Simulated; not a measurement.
# AgB2 (P6/mmm): notebook

The runs below take AgB2 through single point, with HSE06 form with a typed share of exact exchange.

Program: an electronic-structure code. These are calculated values, not measurements. Logs are shortened: lines on timing, memory, paths and dates and some standing lists are left out, and cuts for length are marked.

## 1. The structure

The structure is hexagonal, space group P6/mmm (No. 191). The conventional cell has a = 3.000 Å, b = 3.000 Å, c = 3.240 Å, α = 90.00°, β = 90.00°, γ = 120.00°. Around Ag (site symmetry 6/mmm) lie 12 B at 2.37 Å. Around B (site symmetry -6m2) lie 3 B at 1.73 Å.

## 2. Single point, HSE06 form with a typed share of exact exchange

input reads:

```
crystal:
  lattice:
    - [3.0, 0.0, 0.0]
    - [-1.5, 2.5980762114, 0.0]
    - [0.0, 0.0, 3.24]
  atoms:
    - { symbol: Ag, position: [0.0, 0.0, 0.0] }
    - { symbol: B, position: [0.6666666667, 0.3333333333, 0.5] }
    - { symbol: B, position: [0.3333333333, 0.6666666667, 0.5] }
hamiltonian:
  xc: { exchange: pbe, correlation: pbe, exx: { coeff: 0.25, omega: 0.1 } }
  pseudopotentials: { kind: paw }
kpoints:
  mp_grid: { grid: [5, 5, 4] }
scf:
  occupations: { method: fermi_dirac, width: 0.05 }
output:
  forces: true
  stress: true
  eigenvalues: true
```

Potentials or basis: built-in PAW.

Log:

```text
Warning: output.stress: scf.convergence.dr2_threshold = 1e-7 eV (the SCF's general default) is looser than the 3e-10 eV advised for a printed stress (1e-10 eV for each atom of the cell: 3). What an SCF threshold leaves in a stress goes as its square root, and in the free energy as the threshold itself, and one threshold admits the most on a small cell: of the crystals measured, under no hybrid functional and no lock of the moments, on runs that ended without the residual-converged pass, on stresses that held no estimate of that error, the worst erred by over 100 MPa in a component at 1e-7 eV an atom and by under 5 at 1e-10. Set scf.convergence.dr2_threshold to 3e-10 eV or tighter. The threshold is an SCF's pass mark: one that does not reach it within its budget of iterations ends unconverged, or closes short of it on a stop that the run arms, and scf.convergence.dr2_threshold's page says what that costs each kind of run
Warning: output.stress: scf.exx.energy_threshold = 1e-6 eV is looser than the 3e-8 eV advised for a stress under a hybrid functional (1e-8 eV for each atom of the cell: 3). Every SCF of the exchange loop can meet its threshold on dr2 while the loop round them stops early: no threshold on dr2 bounds what that leaves in the stress. Set scf.exx.energy_threshold to 3e-8 eV or tighter. The threshold is the loop's pass mark: a loop that does not reach it within its budget of cycles ends unconverged, and scf.exx.energy_threshold's page has the law
exact exchange: scf.exx.singularity resolves to wigner_seitz, which cuts the screened interaction at the faces of the exchange supercell's Wigner-Seitz cell, so that each pair interacts once, at the shortest of its separations (the periodic images that this leaves out come, for a point-like exchange hole, to about 0.097 eV on a filled level). The cut falls within the interaction's reach, and what an exchange supercell this small leaves in the energy, the band gaps and, where it is computed, the pressure is not bounded here. The exchange supercell (the smallest cell that an SCF of this deck is solved on times the 5×5×4 mesh of the exchange sum) has its nearest image at L = 12.96 Å, 1.30 times the interaction's range 1/ω = 10.00 Å. A denser mesh of the exchange sum (kpoints.mp_grid; where a k-mesh is refused, the cell repeated along its short axes), shrinks what is left. The k-mesh (kpoints.mp_grid) can leave an error of its own, as it does under a semilocal functional: two runs of this structure under PBE, one on that k-mesh and one on a denser one or on the cell repeated (per cell), show about how large it is in the energy; in a metal the hybrid's can be larger than they show. Converge the k-mesh under the hybrid itself. See scf.exx.q_mesh
GPUs: using 1 of 1 available (devices: 1).
Engine: dft, x86_64-unknown-linux-gnu
Pseudopotentials: kind: paw
Pseudopotential: Ag, paw, valence charge 19, recommended cutoff 420 eV (normal), Ag.paw
Pseudopotential: B, paw, valence charge 3, recommended cutoff 420 eV (normal), B.paw
Functional definition: unnamed
  parameter a_1 = 0.25
  parameter omega_1 = 0.1/angstrom
  exchange = pbe_x + (-a_1)*pbe_x_sr(omega_1) + a_1*exact_x_sr(omega_1)
  correlation = pbe_c
device memory: the entry about to start is reckoned to put 0.4 GiB on a device that reports 52.3 GiB free (of which the cap on the GPU budget leaves the run 18.0 GiB)
GPU FFT provider: cuFFT
GPU libraries: cuBLAS 13.8.2, cuFFT 12.4.0, cuSOLVER 12.3.4
Crystal: 3 atoms, lattice volume = 25.253 Å³
Basis set: ecut = 420 eV, 491 PW (Γ), exchange–correlation on 48×48×48 points (8 copies of the dense FFT grid, shifted against one another)
Bands: 17, of which v1, the nominal top of the filled ones, is band 13 counted from 1 (12 counted from 0)
Symmetry: 24 space group operations
Space group: P6/mmm (ITA 191), of the structure as read, at distance tolerance 2.9e-5 Å
k-points: 15 of 100
Non-local potential: Ag, projectors of the file, l = 0: 3, l = 1: 2, l = 2: 2, l = 3: 1
Non-local potential: B, projectors of the file, l = 0: 2, l = 1: 2, l = 2: 1
PAW form: soft (Blöchl's): semilocal exchange-correlation on the pseudo side does not see the compensation charge
PAW frozen core: Ag, regenerated for the run's functional, and the local potential with it (the file was generated under x = pbe(κ = 0.804, μ = 0.2195149727645171), c = pbe(β = 0.06672455060314922))
PAW frozen core: B, regenerated for the run's functional, and the local potential with it (the file was generated under x = pbe(κ = 0.804, μ = 0.2195149727645171), c = pbe(β = 0.06672455060314922))
PAW one-centre angular grid: Ag, 590 points (default); XC on 96 Gauss nodes
[... 133 lines left out ...]
  Residual-converged pass: ⟨swp⟩=2.5  Hψ=453  notcnv=0  max |occ|·‖R‖ = 6.9e-7 eV (tolerance 7.0e-7 eV)  dr2=1.93e-10  dr2_onsite=9.44e-12  max |Δocc| = 6.6e-14
hybrid outer 2: dexx = +2.399e-6 eV, tail = 1.08e-8 eV, Δε = 4.11e-3 eV (about 5.86e-4 eV left of the loop's levels)
exact exchange: an outer loop of this run ended on a state whose frontier levels can be filled otherwise, and a further loop was made from that state with electrons moved between them. It converged no lower than the two loops' stops tell apart, in 31 SCF iterations, so its state is not used
hybrid SCF converged: 2 outer / 9 inner (+6 warm-up), last move |dexx| = 1.74e-6 eV, tail = 3.11e-8 eV
Stability not checked: this state was not tested for a lower state beside it, because the functional holds exact exchange (a hybrid, or Hartree-Fock), whose exchange loop this test does not read (fock_operator; see scf.lower_state_search)
Free energy (F): -7902.961946 eV
Frozen-core exchange: fock
Harris-Foulkes:  -7902.961946 eV  (|F-HF|=8.22e-9)
Internal energy: -7902.953967 eV  (E = F + TS)
E sigma→0 (E₀):  -7902.957957 eV
Entropy (-TS):   -0.007979 eV (-2.660 meV/atom)
Fermi energy:    18.014339 eV
--- Per-component energies (eV) ---
  E_band       = -221.888027
  E_kinetic    = 634.144630
  E_local      = -2350.496478  (includes V_loc(G=0)·N_el)
  E_nonlocal   = 105.592620
  E_hartree    = 1094.057491
  E_xc         = -199.416360
  E_vxc        = -248.080182  (∫ρ·V_xc dr)
  E_exx        = -96.228424  (= α·E_x^exact, valence–valence)
  E_paw        = -4020.403038  (= ΣΔE_a)
  E_vpaw       = -358.713296  (= ΣTr[D̂ρ^β])
  E_aug_tail   = 0.000327  (compensation charges beyond the density's cutoff)
  E_ewald      = -3069.599408
  E_core_change = -0.605327  (= ΣΔE_core)
  E_smearing   = -0.007979  (= −TS)
  E_closure    = -0.000000  (closes the sum)
  Σ components = -7902.961946   (vs F -7902.961946, Δ=-9.09e-13)
--- Forces (eV/Å), atoms counted from 1 ---
  atom   1  Ag    -0.00000000     0.00000000     0.00000000
  atom   2  B      0.00000000     0.00000000     0.00000000
  atom   3  B      0.00000000    -0.00000000     0.00000000
  max |Σ_I F_I| component: 1.85e-17 eV/Å
--- Stress (GPa, compression-positive) ---
       38.534059      -0.000000       0.000000
       -0.000000      38.534059       0.000000
        0.000000       0.000000      77.891517
  P = ⅓ Tr σ = 51.6532 GPa (516.532 kbar)
--- Band table (eV; the first three rows and the last of 15) ---
  k-point 0: bands = ["-79.8770", "-42.0344", "-42.0344", "-42.0169", "1.8983", "9.7058", "10.3029", "10.3029", "11.9589", "11.9589", "14.5157", "19.3087", "19.3087", "24.7590", "24.7590", "24.9647", "26.5544"]
  k-point 1: bands = ["-79.8763", "-42.0326", "-42.0326", "-42.0303", "2.7518", "9.0648", "10.5941", "10.5941", "11.5575", "11.5575", "12.8513", "18.5797", "18.5797", "26.3939", "26.3939", "26.3970", "28.6698"]
  k-point 2: bands = ["-79.8757", "-42.0445", "-42.0313", "-42.0313", "4.1901", "7.3300", "10.9353", "10.9353", "11.2032", "11.2032", "12.2449", "17.7488", "17.7488", "26.2498", "28.5571", "28.5571", "29.9382"]
  k-point 14: bands = ["-79.8676", "-42.1158", "-42.0770", "-42.0292", "6.0464", "7.7125", "9.6432", "10.6564", "11.0284", "12.3675", "15.7586", "16.1164", "16.7435", "19.6033", "24.0500", "27.7341", "33.0002"]
```

It took 40 s on 1 × NVIDIA H100 80GB HBM3 with 2 threads of AMD EPYC 7R13 (Zen 3), shared host; peak memory 1.6 GiB.

Results:

```
Free energy            : -7902.9619 eV
Pressure               : 51.7 GPa
Band gap on the k mesh : none (metal or under the smearing width)
```

Stress tensor (GPa, compression positive):
```
38.53  0.00  0.00
 0.00 38.53  0.00
 0.00  0.00 77.89
```

Caveat: the k mesh is coarse (spacing up to 0.48 Å⁻¹), so the values aren't converged, least of all with exact exchange; the pressure on the cell as given is tens of GPa; the PAW data sets come from PBE, with cores solved anew for the run's functional, which leaves a small shift of forces and pressure; the thresholds are loose for stress.

## 3. Single point, HSE06 form with a typed share of exact exchange

Changes to input since step 2:

```diff
@@ -10,3 +10,6 @@
 hamiltonian:
-  xc: { exchange: pbe, correlation: pbe, exx: { coeff: 0.25, omega: 0.1 } }
+  xc:
+    exchange: pbe
+    correlation: pbe
+    exx: { coeff: 0.25, omega: 0.15 }
   pseudopotentials: { kind: paw }
```

Potentials or basis: built-in PAW.

Log:

```text
Warning: output.stress: scf.convergence.dr2_threshold = 1e-7 eV (the SCF's general default) is looser than the 3e-10 eV advised for a printed stress (1e-10 eV for each atom of the cell: 3). What an SCF threshold leaves in a stress goes as its square root, and in the free energy as the threshold itself, and one threshold admits the most on a small cell: of the crystals measured, under no hybrid functional and no lock of the moments, on runs that ended without the residual-converged pass, on stresses that held no estimate of that error, the worst erred by over 100 MPa in a component at 1e-7 eV an atom and by under 5 at 1e-10. Set scf.convergence.dr2_threshold to 3e-10 eV or tighter. The threshold is an SCF's pass mark: one that does not reach it within its budget of iterations ends unconverged, or closes short of it on a stop that the run arms, and scf.convergence.dr2_threshold's page says what that costs each kind of run
Warning: output.stress: scf.exx.energy_threshold = 1e-6 eV is looser than the 3e-8 eV advised for a stress under a hybrid functional (1e-8 eV for each atom of the cell: 3). Every SCF of the exchange loop can meet its threshold on dr2 while the loop round them stops early: no threshold on dr2 bounds what that leaves in the stress. Set scf.exx.energy_threshold to 3e-8 eV or tighter. The threshold is the loop's pass mark: a loop that does not reach it within its budget of cycles ends unconverged, and scf.exx.energy_threshold's page has the law
exact exchange: scf.exx.singularity resolves to wigner_seitz, which cuts the screened interaction at the faces of the exchange supercell's Wigner-Seitz cell, so that each pair interacts once, at the shortest of its separations (the periodic images that this leaves out come, for a point-like exchange hole, to about 0.005 eV on a filled level). The cut falls within the interaction's reach, and what an exchange supercell this small leaves in the energy, the band gaps and, where it is computed, the pressure is not bounded here. The exchange supercell (the smallest cell that an SCF of this deck is solved on times the 5×5×4 mesh of the exchange sum) has its nearest image at L = 12.96 Å, 1.94 times the interaction's range 1/ω = 6.67 Å. A denser mesh of the exchange sum (kpoints.mp_grid; where a k-mesh is refused, the cell repeated along its short axes), shrinks what is left. The k-mesh (kpoints.mp_grid) can leave an error of its own, as it does under a semilocal functional: two runs of this structure under PBE, one on that k-mesh and one on a denser one or on the cell repeated (per cell), show about how large it is in the energy; in a metal the hybrid's can be larger than they show. Converge the k-mesh under the hybrid itself. See scf.exx.q_mesh
GPUs: using 1 of 1 available (devices: 1).
[... 6 set-up lines as earlier in the session ...]
  parameter omega_1 = 0.15/angstrom
[... 2 set-up lines as earlier in the session ...]
device memory: the entry about to start is reckoned to put 0.4 GiB on a device that reports 37.5 GiB free (of which the cap on the GPU budget leaves the run 18.0 GiB)
GPU FFT provider: cuFFT
GPU libraries: cuBLAS 13.8.2, cuFFT 12.4.0, cuSOLVER 12.3.4
Crystal: 3 atoms, lattice volume = 25.253 Å³
Basis set: ecut = 420 eV, 491 PW (Γ), exchange–correlation on 48×48×48 points (8 copies of the dense FFT grid, shifted against one another)
Bands: 17, of which v1, the nominal top of the filled ones, is band 13 counted from 1 (12 counted from 0)
[... 2 set-up lines as earlier in the session ...]
k-points: 15 of 100
[... 60 lines left out ...]
Free energy (F): -7902.945180 eV
Frozen-core exchange: fock
Harris-Foulkes:  -7902.945180 eV  (|F-HF|=8.79e-10)
Internal energy: -7902.934169 eV  (E = F + TS)
E sigma→0 (E₀):  -7902.939675 eV
Entropy (-TS):   -0.011012 eV (-3.671 meV/atom)
Fermi energy:    18.044582 eV
--- Per-component energies (eV) ---
  E_band       = -219.656872
  E_kinetic    = 634.255932
  E_local      = -2350.267784  (includes V_loc(G=0)·N_el)
  E_nonlocal   = 105.504160
  E_hartree    = 1093.806130
  E_xc         = -201.227917
  E_vxc        = -249.840827  (∫ρ·V_xc dr)
  E_exx        = -93.760095  (= α·E_x^exact, valence–valence)
  E_paw        = -4021.040781  (= ΣΔE_a)
  E_vpaw       = -359.402758  (= ΣTr[D̂ρ^β])
  E_aug_tail   = 0.000327  (compensation charges beyond the density's cutoff)
  E_ewald      = -3069.599408
  E_core_change = -0.604735  (= ΣΔE_core)
  E_smearing   = -0.011012  (= −TS)
  E_closure    = -0.000000  (closes the sum)
  Σ components = -7902.945180   (vs F -7902.945180, Δ=0.00e0)
--- Forces (eV/Å), atoms counted from 1 ---
  atom   1  Ag     0.00000000     0.00000000     0.00000000
  atom   2  B      0.00000000     0.00000000     0.00000000
  atom   3  B     -0.00000000    -0.00000000     0.00000000
  max |Σ_I F_I| component: 1.85e-17 eV/Å
--- Stress (GPa, compression-positive) ---
       38.751200      -0.000000       0.000000
       -0.000000      38.751200       0.000000
        0.000000       0.000000      76.976034
  P = ⅓ Tr σ = 51.4928 GPa (514.928 kbar)
--- Band table (eV; the first three rows and the last of 15) ---
  k-point 0: bands = ["-79.7969", "-41.9539", "-41.9539", "-41.9352", "2.0184", "9.7933", "10.3868", "10.3868", "12.0426", "12.0426", "14.6376", "19.2710", "19.2710", "24.6971", "24.6971", "24.8782", "26.4737"]
  k-point 1: bands = ["-79.7962", "-41.9521", "-41.9521", "-41.9488", "2.8730", "9.1619", "10.6766", "10.6766", "11.6406", "11.6406", "12.9523", "18.5527", "18.5527", "26.3152", "26.3239", "26.3239", "28.5825"]
  k-point 2: bands = ["-79.7957", "-41.9630", "-41.9507", "-41.9507", "4.3144", "7.4364", "11.0147", "11.0147", "11.2843", "11.2843", "12.3337", "17.7872", "17.7872", "26.1665", "28.4767", "28.4767", "29.8640"]
  k-point 14: bands = ["-79.7875", "-42.0355", "-41.9964", "-41.9478", "6.1563", "7.8196", "9.7315", "10.7700", "11.1155", "12.4486", "15.8249", "16.2061", "16.8188", "19.5351", "23.9607", "27.6557", "32.9220"]
```

Wall time 37 s (1 × NVIDIA H100 80GB HBM3 with 2 threads of AMD EPYC 7R13 (Zen 3), shared host); peak memory 1.5 GiB.

Results:

```yaml
Free_energy: -7902.9452 eV
Pressure: 51.5 GPa
Band_gap_on_the_k_mesh: none (metal or under the smearing width)
```

Stress tensor (GPa, compression positive):
```
38.75  0.00  0.00
 0.00 38.75  0.00
 0.00  0.00 76.98
```

Caveat: the k mesh is coarse (spacing up to 0.48 Å⁻¹), so the values aren't converged, least of all with exact exchange; the pressure on the cell as given is tens of GPa; the PAW data sets come from PBE, with cores solved anew for the run's functional, which leaves a small shift of forces and pressure; the thresholds are loose for stress.

## 4. Single point, HSE06 form with a typed share of exact exchange

Changes to input since step 3:

```diff
@@ -10,6 +10,3 @@
 hamiltonian:
-  xc:
-    exchange: pbe
-    correlation: pbe
-    exx: { coeff: 0.25, omega: 0.15 }
+  xc: { exchange: pbe, correlation: pbe, exx: { coeff: 0.25, omega: 0.2 } }
   pseudopotentials: { kind: paw }
```

Run time: 37 s. Hardware: 1 × NVIDIA H100 80GB HBM3 with 2 threads of AMD EPYC 7R13 (Zen 3), shared host; peak memory 1.5 GiB.

Results (log left out):

- Free energy: -7902.9256 eV
- Pressure: 51.6 GPa
- Band gap on the k mesh: none (metal or under the smearing width)

Stress tensor (GPa, compression positive):
```
38.87  0.00  0.00
 0.00 38.87  0.00
 0.00  0.00 77.05
```

Levels at points of the mesh, in eV from the Fermi level:
```tsv
k point	band 8	band 9	band 10	band 11	band 12	band 13	band 14	band 15	band 16	band 17
(0.00, 0.00, 0.00)	-7.58	-5.93	-5.93	-3.33	1.19	1.19	6.57	6.57	6.73	8.33
(0.00, 0.00, -0.50)	-6.96	-6.69	-6.69	-5.64	-0.24	-0.24	8.02	10.33	10.33	11.71
```

Caveat: the k mesh is coarse (spacing up to 0.48 Å⁻¹), so the values aren't converged, least of all with exact exchange; the pressure on the cell as given is tens of GPa; the PAW data sets come from PBE, with cores solved anew for the run's functional, which leaves a small shift of forces and pressure; the thresholds are loose for stress.

(Part 1 of 2 ends here.)
